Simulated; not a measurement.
Here is a calculation.

Contents of input.yaml:

```yaml
crystal:
  lattice:
    - [1.5465851296, 0.8929213409, 5.0847664385]
    - [-1.5465851296, 0.8929213409, 5.0847664385]
    - [0.0, -1.7858426818, 5.0847664385]
  atoms:
    - { symbol: Ta, position: [0.746941, 0.746941, 0.746941] }
    - { symbol: Ti, position: [0.254392, 0.254392, 0.254392] }
    - { symbol: "N", position: [0.50071, 0.50071, 0.50071] }
    - { symbol: C, position: [0.997956, 0.997956, 0.997956] }
hamiltonian:
  xc: pbesol
  pseudopotentials: { kind: paw_fr }
magnetization:
  noncollinear: true
  spin_orbit: true
kpoints:
  mp_grid: { grid: [10, 10, 10] }
  band_path:
    path:
      - [[0.0, 0.0, 0.0], [0.5, 0.0, 0.0], [0.5, 0.1872252473, -0.1872252473]]
      - [[0.8127747527, 0.5, 0.1872252473], [0.5, 0.5, 0.5], [0.0, 0.0, 0.0], [0.3436126237, 0.0, -0.3436126237]]
      - [[0.6563873763, 0.3436126237, 0.0], [0.5, 0.5, 0.0], [0.6563873763, 0.6563873763, 0.1872252473], [0.5, 0.5, 0.5]]
      - [[0.5, 0.0, 0.0], [0.8127747527, 0.3436126237, 0.3436126237]]
    npoints: 14
scf:
  occupations: { method: fermi_dirac, width: 0.05 }
  n_extra_bands: 10
output:
  forces: true
  stress: true
  eigenvalues: true
  fatbands: false
```

Potentials or basis: built-in PAW.

Command:

```sh
$ dft run input.yaml --threads 2 --pin off --max-ram 5632MiB --backend cpu --events-out ev --progress --plain --runs-dir out
```

Estimate the largest force.

0.104 eV/Å.

What does it give for the pressure?

-9.0 GPa.

What does it give for the band gap on the k mesh?

None (metal or under the smearing width).

Levels at the corners of the path, in eV from the Fermi level:
```csv
point,band 32,band 33,band 34,band 35,band 36,band 37
Γ,-1.26,-0.89,-0.89,-0.87,-0.87,-0.69
L,-3.51,-1.09,-1.09,0.33,0.33,2.02
B1,-3.87,0.33,0.40,0.47,0.55,1.72
B,-3.87,0.33,0.40,0.47,0.55,1.72
Z,-3.47,0.21,0.21,0.22,0.22,0.51
Γ,-1.26,-0.89,-0.89,-0.87,-0.87,-0.69
X,-3.89,0.27,0.32,1.07,1.11,1.37
Q,-3.89,0.27,0.32,1.07,1.11,1.37
F,-2.53,-2.28,-2.28,1.87,1.87,1.99
P1,-2.57,-2.30,-2.28,1.77,1.77,1.89
Z,-3.47,0.21,0.21,0.22,0.22,0.51
L,-3.51,-1.09,-1.09,0.33,0.33,2.02
P,-2.57,-2.30,-2.28,1.77,1.77,1.89
```

Caveat: the pressure holds a Pulay correction of +0.4 GPa for the finite cutoff; the PAW data sets come from PBE, with cores solved anew for the run's functional, which leaves a small shift of forces and pressure.

Timing: a run of the PBEsol band structure with spin-orbit coupling behind this (4 atoms in its input) needed 88 s of wall time on 2 threads of Arm Neoverse N1, with a peak memory of 0.76 GiB. The host was shared, so the time is rough. The program was a development build.
